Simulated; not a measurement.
# Gd2CBr (P6_3/mmc): the equilibrium volume

At what volume is Gd2CBr (P6_3/mmc) free of pressure?

Method: DFT PBEsol, scalar-relativistic, plane waves, PAW.

## Step 1: The starting structure

It takes space group P6_3/mmc (No. 194, hexagonal). Conventional cell: a = 3.748 Å, b = 3.748 Å, c = 14.320 Å, α = 90.00°, β = 90.00°, γ = 120.00°. Around Br (site symmetry -6m2) lie 6 Gd at 3.15 Å. Around C (site symmetry -3m) lie 6 Gd at 2.52 Å. Gd (site symmetry 3m) has 3 C at 2.52 Å and 3 Br at 3.15 Å in its first shell of neighbours.

Structure file:

```
CELL_PARAMETERS angstrom
3.74827 0.00000 0.00000
-1.87414 3.24610 0.00000
0.00000 0.00000 14.31957
ATOMIC_POSITIONS crystal
Br 0.33333 0.66667 0.75000
Br 0.66667 0.33333 0.25000
C 0.00000 0.00000 0.00000
C 0.00000 0.00000 0.50000
Gd 0.33333 0.66667 0.09007
Gd 0.66667 0.33333 0.59007
Gd 0.66667 0.33333 0.90993
Gd 0.33333 0.66667 0.40993
```

Starting moments: Gd 7.00 μB.

## Step 2: The first run (PBEsol, 6×6×2 mesh)

input.yaml reads:

```yaml
crystal:
  lattice:
    - [3.7482729, 0.0, 0.0]
    - [-1.87413645, 3.24609955, 0.0]
    - [0.0, 0.0, 14.31957153]
  atoms:
    - { symbol: Br, position: [0.3333333333, 0.6666666667, 0.75] }
    - { symbol: Br, position: [0.6666666667, 0.3333333333, 0.25] }
    - { symbol: C, position: [0.0, 0.0, 0.0] }
    - { symbol: C, position: [0.0, 0.0, 0.5] }
    - { symbol: Gd, position: [0.3333333333, 0.6666666667, 0.09007068], spin: 7.0 }
    - { symbol: Gd, position: [0.6666666667, 0.3333333333, 0.59007068], spin: 7.0 }
    - { symbol: Gd, position: [0.6666666667, 0.3333333333, 0.90992932], spin: 7.0 }
    - { symbol: Gd, position: [0.3333333333, 0.6666666667, 0.40992932], spin: 7.0 }
basis:
  ecutwfc: 420
kpoints:
  mp_grid: { grid: [6, 6, 2] }
hamiltonian:
  xc: pbesol
scf:
  occupations: { method: gaussian, width: 0.1 }
  lower_state_search: "off"
output:
  forces: true
  stress: true
  eigenvalues: true
  populations: true
  hubbard: { sites: [{ species: Gd, l: f }] }
magnetization:
  spin_polarized: true
```

On the command line:

```sh
> dft run input.yaml --threads 8 --pin off --max-ram 14336MiB --backend cpu --events-out ev --progress --plain --runs-dir out
```

Log:

```text
Warning: RAYON_NUM_THREADS=8 ignored (pool sized by the plan → 8); use --threads N
Gd: projections on atomic orbitals take those of the free atom [Kr 4d10] 4f7 5s2 5p6 5d1 6s2, of charge +0.00 (hamiltonian.pseudopotentials.projection_atoms); the dataset's partial waves leave at most 2.5e-4 of an orbital's norm unspanned inside its sphere
Engine: dft, aarch64-unknown-linux-gnu
Pseudopotentials: kind: paw
Pseudopotential: Br, paw, valence charge 7, recommended cutoff 420 eV (normal), Br.paw
Pseudopotential: C, paw, valence charge 4, recommended cutoff 420 eV (normal), C.paw
Pseudopotential: Gd, paw, valence charge 18, recommended cutoff 420 eV (normal), Gd.paw
Functional definition: PBEsol
  exchange = pbesol_x
  correlation = pbesol_c
Crystal: 8 atoms, lattice volume = 174.230 Å³
Basis set: ecut = 420 eV, 3407 PW (Γ), exchange–correlation on 54×54×192 points (8 copies of the dense FFT grid, shifted against one another)
Bands: 74, of which v1, the nominal top of the filled ones, is band 47 counted from 1 (46 counted from 0)
Symmetry: 24 space group operations
Space group: P63/mmc (ITA 194), of the structure as read, at distance tolerance 5.6e-5 Å
Magnetic group: BNS 194.263 (UNI 1493), of the structure as read, at distance tolerance 5.6e-5 Å
k-points: 14 of 72
Non-local potential: Br, projectors of the file, l = 0: 2, l = 1: 2, l = 2: 2
Non-local potential: C, projectors of the file, l = 0: 2, l = 1: 2, l = 2: 1
Non-local potential: Gd, projectors of the file, l = 0: 3, l = 1: 2, l = 2: 2, l = 3: 3
PAW form: soft (Blöchl's): semilocal exchange-correlation on the pseudo side does not see the compensation charge
PAW frozen core: Br, regenerated for the run's functional, and the local potential with it (the file was generated under x = pbe(κ = 0.804, μ = 0.2195149727645171), c = pbe(β = 0.06672455060314922))
PAW frozen core: C, regenerated for the run's functional, and the local potential with it (the file was generated under x = pbe(κ = 0.804, μ = 0.2195149727645171), c = pbe(β = 0.06672455060314922))
PAW frozen core: Gd, regenerated for the run's functional, and the local potential with it (the file was generated under x = pbe(κ = 0.804, μ = 0.2195149727645171), c = pbe(β = 0.06672455060314922))
PAW one-centre angular grid: Br, 110 points (default); XC on 64 Gauss nodes
PAW one-centre angular grid: C, 110 points (default); XC on 64 Gauss nodes
PAW one-centre angular grid: Gd, 590 points (default); XC on 64 Gauss nodes
Initial density: superposition of atomic densities (chi_scale 0.1, normalization cell, long waves kept (reshape's long-wave potential 0.19 eV rms))
Starting moments: Σ|m| = 28 μB on 4 of 8 sites
Initial wavefunctions: pseudopotential atomic-orbital guess
Functional: x = pbesol(κ = 0.804, μ = 0.12345679012345678), c = pbesol(β = 0.046)
SCF iter   1: F=—  HF=-42905.287946 eV  |F-HF|=—  |Δ(HF+E_count)|=         —  Δρ=2.22e-1 (↑2.22e-1 ↓1.28e-1)  dr2=4.45e2  dr2_m=2.41e1  M=22.691 μB ∫|m|=23.085 μB  β_m=0.10  ethr=3.10e-3  ⟨swp⟩=6.8  Hψ=8550  notcnv=0  defer=9
Mixer restart at iter 1: flushing history
preconditioner: auto → Kerker (q_TF=auto, 2.462 Å⁻¹)  [metal: Δε(μ)=0.005 eV  Ē_g=10.759 eV  σ=0.100 eV  W_gap=0.03  n_scr=52 (ndim 8)  ℏωp=26.1 eV  f_vac=0.000  D(μ)=55.55/eV (n_scr^D=1288)]
spin=Collinear: Kerker preconditioning applied to the charge; magnetization (m = ρ↑ − ρ↓) channel mixes plain (no charge-response kernel on spin).
SCF iter   2: F=—  HF=-42895.719028 eV  |F-HF|=—  |Δ(HF+E_count)|=    9.57e0  Δρ=2.33e-1 (↑1.83e-1 ↓2.33e-1)  dr2=1.36e2  dr2_m=6.46e1  M=28.675 μB ∫|m|=29.189 μB  β_m=0.29  ethr=3.10e-3  ⟨swp⟩=3.6  Hψ=4599  notcnv=0  defer=276
Mixer restart at iter 2: flushing history
SCF iter   3: F=—  HF=-42891.474126 eV  |F-HF|=—  |Δ(HF+E_count)|=    4.24e0  Δρ=1.72e-1 (↑1.36e-1 ↓1.72e-1)  dr2=1.09e2  dr2_m=3.45e1  M=28.142 μB ∫|m|=28.655 μB  β_m=0.57  ethr=3.10e-3  ⟨swp⟩=2.9  Hψ=4541  notcnv=0  defer=231
Mixer restart at iter 3: flushing history
SCF iter   4: F=—  HF=-42884.318800 eV  |F-HF|=—  |Δ(HF+E_count)|=    7.16e0  Δρ=9.17e-2 (↑6.83e-2 ↓9.17e-2)  dr2=6.85e1  dr2_m=8.18e0  M=27.780 μB ∫|m|=28.363 μB  β_m=1.00  ethr=3.10e-3  ⟨swp⟩=2.9  Hψ=3870  notcnv=0  defer=238
SCF iter   5: F=—  HF=-42877.336810 eV  |F-HF|=—  |Δ(HF+E_count)|=    6.98e0  Δρ=1.74e-2 (↑1.74e-2 ↓1.67e-2)  dr2=1.02e1  dr2_m=6.68e-2  M=27.419 μB ∫|m|=27.885 μB  β_m=1.00  ethr=3.10e-3  ⟨swp⟩=3.9  Hψ=4868  notcnv=0  defer=244
SCF iter   6: F=—  HF=-42881.330824 eV  |F-HF|=—  |Δ(HF+E_count)|=    3.99e0  Δρ=2.50e-2 (↑1.63e-2 ↓2.50e-2)  dr2=3.01e0  dr2_m=2.73e-1  M=28.549 μB ∫|m|=28.918 μB  β_m=1.00  ethr=3.10e-3  ⟨swp⟩=4.2  Hψ=4440  notcnv=0  defer=242
SCF iter   7: F=—  HF=-42883.138009 eV  |F-HF|=—  |Δ(HF+E_count)|=    1.81e0  Δρ=1.09e-2 (↑1.09e-2 ↓9.70e-3)  dr2=1.39e0  dr2_m=2.75e-3  M=28.608 μB ∫|m|=28.989 μB  β_m=1.00  ethr=3.10e-3  ⟨swp⟩=2.6  Hψ=3491  notcnv=0  defer=244
SCF iter   8: F=—  HF=-42884.652877 eV  |F-HF|=—  |Δ(HF+E_count)|=    1.51e0  Δρ=8.40e-3 (↑8.40e-3 ↓5.45e-3)  dr2=2.64e-1  dr2_m=1.81e-2  M=28.792 μB ∫|m|=29.196 μB  β_m=1.00  ethr=1.48e-3  ⟨swp⟩=4.6  Hψ=3825  notcnv=0  defer=243
SCF iter   9: F=—  HF=-42885.440766 eV  |F-HF|=—  |Δ(HF+E_count)|=   7.88e-1  Δρ=4.63e-3 (↑3.17e-3 ↓4.63e-3)  dr2=2.28e-1  dr2_m=5.87e-3  M=28.953 μB ∫|m|=29.402 μB  β_m=1.00  ethr=2.81e-4  ⟨swp⟩=3.8  Hψ=4527  notcnv=0  defer=245
SCF iter  10: F=—  HF=-42885.821296 eV  |F-HF|=—  |Δ(HF+E_count)|=   3.81e-1  Δρ=3.83e-3 (↑2.31e-3 ↓3.83e-3)  dr2=6.70e-2  dr2_m=2.05e-3  M=28.899 μB ∫|m|=29.347 μB  β_m=0.30  ethr=2.42e-4  ⟨swp⟩=2.9  Hψ=3538  notcnv=0  defer=245
Mixer restart at iter 10: flushing history
spin-set hold released at iteration 10 (site moments contracting): the magnetisation degrees of freedom join the quasi-Newton model from the next iteration; the mixer history was flushed
SCF iter  11: F=—  HF=-42886.043239 eV  |F-HF|=—  |Δ(HF+E_count)|=   2.22e-1  Δρ=1.29e-3 (↑1.29e-3 ↓1.03e-3)  dr2=1.08e-2  dr2_m=2.80e-4  M=28.982 μB ∫|m|=29.447 μB  β_m=0.64  ethr=7.13e-5  ⟨swp⟩=2.4  Hψ=3628  notcnv=0  defer=252
SCF iter  12: F=—  HF=-42886.350923 eV  |F-HF|=—  |Δ(HF+E_count)|=   3.08e-1  Δρ=6.94e-3 (↑3.27e-3 ↓6.94e-3)  dr2=1.64e-1  dr2_m=6.42e-3  M=28.891 μB ∫|m|=29.346 μB  β_m=0.50  ethr=1.15e-5  ⟨swp⟩=3.1  Hψ=4379  notcnv=0  defer=252
SCF iter  13: F=—  HF=-42886.283516 eV  |F-HF|=—  |Δ(HF+E_count)|=   6.74e-2  Δρ=4.14e-4 (↑3.86e-4 ↓4.14e-4)  dr2=1.56e-3  dr2_m=5.99e-5  M=29.017 μB ∫|m|=29.507 μB  β_m=0.69  ethr=1.15e-5  ⟨swp⟩=3.3  Hψ=4719  notcnv=0  defer=252
SCF iter  14: F=—  HF=-42886.283412 eV  |F-HF|=—  |Δ(HF+E_count)|=   1.04e-4  Δρ=2.29e-4 (↑2.14e-4 ↓2.29e-4)  dr2=6.80e-4  dr2_m=8.99e-6  M=29.018 μB ∫|m|=29.512 μB  β_m=0.85  ethr=1.66e-6  ⟨swp⟩=1.8  Hψ=1995  notcnv=0  defer=252
SCF iter  15: F=—  HF=-42886.283332 eV  |F-HF|=—  |Δ(HF+E_count)|=   8.00e-5  Δρ=7.35e-5 (↑7.29e-5 ↓7.35e-5)  dr2=1.60e-4  dr2_m=1.33e-7  M=29.017 μB ∫|m|=29.514 μB  β_m=0.92  ethr=7.24e-7  ⟨swp⟩=2.2  Hψ=2523  notcnv=0  defer=252
SCF iter  16: F=—  HF=-42886.283312 eV  |F-HF|=—  |Δ(HF+E_count)|=   1.99e-5  Δρ=4.49e-5 (↑2.76e-5 ↓4.49e-5)  dr2=2.59e-5  dr2_m=2.06e-7  M=29.017 μB ∫|m|=29.513 μB  β_m=0.96  ethr=1.70e-7  ⟨swp⟩=2.1  Hψ=2691  notcnv=0  defer=252
SCF iter  17: F=—  HF=-42886.283312 eV  |F-HF|=—  |Δ(HF+E_count)|=   1.51e-7  Δρ=1.53e-5 (↑1.48e-5 ↓1.53e-5)  dr2=6.60e-6  dr2_m=3.47e-8  M=29.017 μB ∫|m|=29.514 μB  β_m=0.98  ethr=2.76e-8  ⟨swp⟩=2.0  Hψ=3240  notcnv=0  defer=252
SCF iter  18: F=—  HF=-42886.283311 eV  |F-HF|=—  |Δ(HF+E_count)|=   8.38e-7  Δρ=1.32e-5 (↑9.25e-6 ↓1.32e-5)  dr2=1.18e-6  dr2_m=1.13e-8  M=29.017 μB ∫|m|=29.514 μB  β_m=0.96  ethr=7.02e-9  ⟨swp⟩=2.0  Hψ=2634  notcnv=0  defer=252
SCF iter  19: F=—  HF=-42886.283311 eV  |F-HF|=—  |Δ(HF+E_count)|=   4.14e-7  Δρ=3.07e-6 (↑3.07e-6 ↓2.71e-6)  dr2=1.18e-7  dr2_m=1.59e-9  M=29.017 μB ∫|m|=29.514 μB  β_m=0.95  ethr=1.26e-9  ⟨swp⟩=2.1  Hψ=3079  notcnv=0  defer=252
SCF iter  20: F=-42886.283311 eV  HF=-42886.283311 eV  |F-HF|=4.95e-10  |Δ(HF+E_count)|=   8.30e-9  Δρ=1.02e-6 (↑9.79e-7 ↓1.02e-6)  dr2=4.57e-9  dr2_m=4.67e-10  M=29.017 μB ∫|m|=29.514 μB  ethr=1.06e-10  ⟨swp⟩=15.2  Hψ=12248  notcnv=0
SCF 1 converged in 20 iterations: F = -42886.283311 eV  dr2 = 4.57e-9
SCF converged after 20 iterations
Magnetization: 29.0170 μB (61.5085 up, 32.4915 down)
Absolute magnetization: 29.5136 μB (∫|ρ↑−ρ↓|, with the PAW one-centre terms)
Spin contamination: 0.0615 ħ² per cell (⟨S²⟩ above its minimum at these occupations)
Per-site moments (μB) at R_I (Å): [(-0.0009600828462911692, 1.2997239295729033), (-0.0009600828462921356, 1.2997239295729028), (-0.11002455846040053, 1.0391970498395355), (-0.1100245584603988, 1.0391970498395358), (6.935940077493911, 1.0391970498395358), (6.935940077493914, 1.0391970498395358), (6.93594007749391, 1.0391970498395355), (6.935940077493916, 1.0391970498395358)]
Free energy (F): -42886.283311 eV
Harris-Foulkes:  -42886.283311 eV  (|F-HF|=4.95e-10)
Internal energy: -42886.268988 eV  (E = F + TS)
E sigma→0 (E₀):  -42886.276149 eV
Entropy (-TS):   -0.014323 eV (-1.790 meV/atom)
Fermi energy:    12.588567 eV
--- Per-component energies (eV) ---
  E_band       = -0.345243
  E_kinetic    = 2059.437231
  E_local      = -9755.211814  (includes V_loc(G=0)·N_el)
  E_nonlocal   = 1357.463808
  E_hartree    = 4067.482559
  E_xc         = -1549.363298
  E_vxc        = -1341.839090  (∫ρ·V_xc dr)
  E_paw        = -29980.338075  (= ΣΔE_a)
  E_vpaw       = -455.158594  (= ΣTr[D̂ρ^β])
  E_aug_tail   = 0.000012  (compensation charges beyond the density's cutoff)
  E_ewald      = -9088.610836
  E_core_change = 2.871425  (= ΣΔE_core)
  E_smearing   = -0.014323  (= −TS)
  E_closure    = 0.000000  (closes the sum)
  Σ components = -42886.283311   (vs F -42886.283311, Δ=0.00e0)
--- Forces (eV/Å), atoms counted from 1 ---
  atom   1  Br     0.00000000     0.00000000    -0.00000000
  atom   2  Br     0.00000000    -0.00000000     0.00000000
  atom   3  C      0.00000000     0.00000000     0.00000000
  atom   4  C      0.00000000     0.00000000     0.00000000
  atom   5  Gd    -0.00000000     0.00000000    -0.07178845
  atom   6  Gd     0.00000000    -0.00000000    -0.07178845
  atom   7  Gd    -0.00000000    -0.00000000     0.07178845
  atom   8  Gd    -0.00000000     0.00000000     0.07178845
  max |Σ_I F_I| component: 1.85e-17 eV/Å
--- Stress (GPa, compression-positive) ---
       -4.215910       0.000000      -0.000000
        0.000000      -4.215910      -0.000000
       -0.000000      -0.000000      -3.433975
  P = ⅓ Tr σ = -3.9553 GPa (-39.553 kbar)
--- Band table (eV; the first three rows and the last of 28) ---
  k-point 0 ↑: bands = ["-32.4008", "-32.4002", "-32.3271", "-32.3265", "-10.3253", "-10.2606", "-9.7368", "-9.6697", "-9.6697", "-9.6677", "-9.6677", "-9.6523", "-9.5626", "-9.5626", "-9.5605", "-9.5605", "-4.9732", "-4.9297", "3.1040", "3.3291", "5.8669", "6.3631", "7.8359", "7.8359", "7.8796", "7.8796", "7.9234", "7.9361", "7.9454", "7.9454", "8.0045", "8.0077", "8.0382", "8.0382", "8.0401", "8.0401", "8.0498", "8.0710", "8.0756", "8.1081", "8.1081", "8.1196", "8.1196", "8.1280", "8.1280", "8.1748", "8.1748", "8.1835", "8.1835", "8.2601", "8.3571", "8.3571", "8.5846", "8.5846", "8.7767", "9.7497", "10.6121", "10.6121", "10.9384", "10.9384", "13.2304", "13.5442", "13.6439", "13.6439", "13.6845", "13.7572", "13.7572", "14.3933", "15.2203", "15.2203", "15.8780", "15.8780", "15.8944", "15.8944"]
  k-point 1 ↑: bands = ["-32.4005", "-32.4005", "-32.3268", "-32.3268", "-10.2951", "-10.2951", "-9.6924", "-9.6924", "-9.6687", "-9.6687", "-9.6687", "-9.6687", "-9.5615", "-9.5615", "-9.5615", "-9.5615", "-4.9515", "-4.9515", "3.2105", "3.2105", "6.1091", "6.1091", "7.8507", "7.8507", "7.8507", "7.8507", "7.9299", "7.9299", "8.0058", "8.0058", "8.0159", "8.0159", "8.0159", "8.0159", "8.0422", "8.0422", "8.0422", "8.0422", "8.0728", "8.0728", "8.1103", "8.1103", "8.1250", "8.1250", "8.1250", "8.1250", "8.1748", "8.1748", "8.1835", "8.1835", "8.4815", "8.4815", "8.4815", "8.4815", "9.2916", "9.2916", "10.7725", "10.7725", "10.7725", "10.7725", "13.6095", "13.6095", "13.7076", "13.7076", "13.7076", "13.7076", "13.8408", "13.8408", "15.4704", "15.4704", "15.4704", "15.4704", "15.7665", "15.7665"]
  k-point 2 ↑: bands = ["-32.3896", "-32.3891", "-32.3246", "-32.3241", "-10.2783", "-10.2290", "-9.8785", "-9.8383", "-9.7131", "-9.7109", "-9.6801", "-9.6573", "-9.6372", "-9.6067", "-9.5703", "-9.5680", "-4.8728", "-4.8505", "3.3641", "3.4623", "6.0539", "6.2560", "7.3097", "7.3706", "7.8002", "7.8152", "7.9399", "7.9605", "7.9668", "7.9702", "8.0184", "8.0237", "8.0285", "8.0344", "8.0443", "8.0568", "8.0636", "8.0717", "8.0788", "8.0853", "8.1044", "8.1093", "8.1136", "8.1145", "8.1260", "8.1279", "8.1295", "8.1547", "8.1554", "8.1590", "8.2094", "8.2422", "8.3570", "8.4719", "9.3061", "9.9797", "10.2235", "10.5856", "10.7883", "10.9683", "12.8135", "12.8477", "13.5170", "14.1023", "14.1743", "14.2029", "14.2737", "14.6071", "14.8032", "15.0762", "15.2756", "15.7089", "16.0228", "16.1109"]
  k-point 13 ↓: bands = ["-29.2358", "-29.2358", "-29.2352", "-29.2352", "-7.9131", "-7.9131", "-7.9127", "-7.9127", "-7.8992", "-7.8992", "-7.5117", "-7.5117", "-7.4013", "-7.4013", "-7.3926", "-7.3926", "-4.4877", "-4.4877", "4.0053", "4.0053", "6.3628", "6.3628", "6.4002", "6.4002", "6.7568", "6.7568", "10.5679", "10.5679", "10.7610", "10.7610", "11.1765", "11.1765", "13.0067", "13.0067", "13.0400", "13.0400", "13.0773", "13.0773", "13.2147", "13.2147", "13.2176", "13.2176", "13.2185", "13.2185", "13.2552", "13.2552", "13.2584", "13.2584", "13.2629", "13.2629", "13.3348", "13.3348", "13.3462", "13.3462", "13.3594", "13.3594", "13.3729", "13.3729", "13.3838", "13.3838", "13.9210", "13.9210", "14.3198", "14.3198", "15.3082", "15.3082", "16.1669", "16.1669", "16.8115", "16.8115", "17.2658", "17.2658", "17.4664", "17.4664"]
--- Löwdin populations: 8 sites ---
  site symbol       q [e]    m [muB]
     0     Br      7.0574    -0.0104
     1     Br      7.0574    -0.0104
     2      C      4.6382    -0.1388
     3      C      4.6382    -0.1388
     4     Gd     17.6091     7.3230
     5     Gd     17.6091     7.3230
     6     Gd     17.6091     7.3230
     7     Gd     17.6091     7.3230
  spilling = 0.001833 (of n_electrons = 94.000000)
--- Occupation matrices: 4 shells (Löwdin-built; ε = 2.00e-2, provisional) ---
  Gd4 f_4F: site group C3v (3m)
  Gd4 f_4F up     Tr n = 6.9905  λ = 0.998 0.998 0.998 0.999 0.999 0.999 0.999  [7× z3 0.14 E(0.57)]
  Gd4 f_4F dn     Tr n = 0.1114  λ = 0.009 0.009 0.010 0.015 0.017 0.025 0.025  [7× z3 0.14 E(0.57)]
  Gd5 f_4F: site group C3v (3m)
  Gd5 f_4F up     Tr n = 6.9905  λ = 0.998 0.998 0.998 0.999 0.999 0.999 0.999  [7× z3 0.14 E(0.57)]
  Gd5 f_4F dn     Tr n = 0.1114  λ = 0.009 0.009 0.010 0.015 0.017 0.025 0.025  [7× z3 0.14 E(0.57)]
  Gd6 f_4F: site group C3v (3m)
  Gd6 f_4F up     Tr n = 6.9905  λ = 0.998 0.998 0.998 0.999 0.999 0.999 0.999  [7× z3 0.14 E(0.57)]
  Gd6 f_4F dn     Tr n = 0.1114  λ = 0.009 0.009 0.010 0.015 0.017 0.025 0.025  [7× z3 0.14 E(0.57)]
  Gd7 f_4F: site group C3v (3m)
  Gd7 f_4F up     Tr n = 6.9905  λ = 0.998 0.998 0.998 0.999 0.999 0.999 0.999  [7× z3 0.14 E(0.57)]
  Gd7 f_4F dn     Tr n = 0.1114  λ = 0.009 0.009 0.010 0.015 0.017 0.025 0.025  [7× z3 0.14 E(0.57)]
  Tr n, λ and their labels are of the run-group-symmetrised matrices; stabiliser: 24 of 48 elements of G0×{1,Θ} (closed), max defect 3.7e-15 at τ = 4.2e-3
```

It took 7.1 s on 8 threads of Arm Neoverse V1, shared host; peak memory 0.98 GiB.

Read off: volume 21.779 Å³/atom, pressure -3.96 GPa, no gap, spin moments in the atoms' spheres C -0.11; Gd 6.94 μB.

(Part 1 of 2 ends here.)
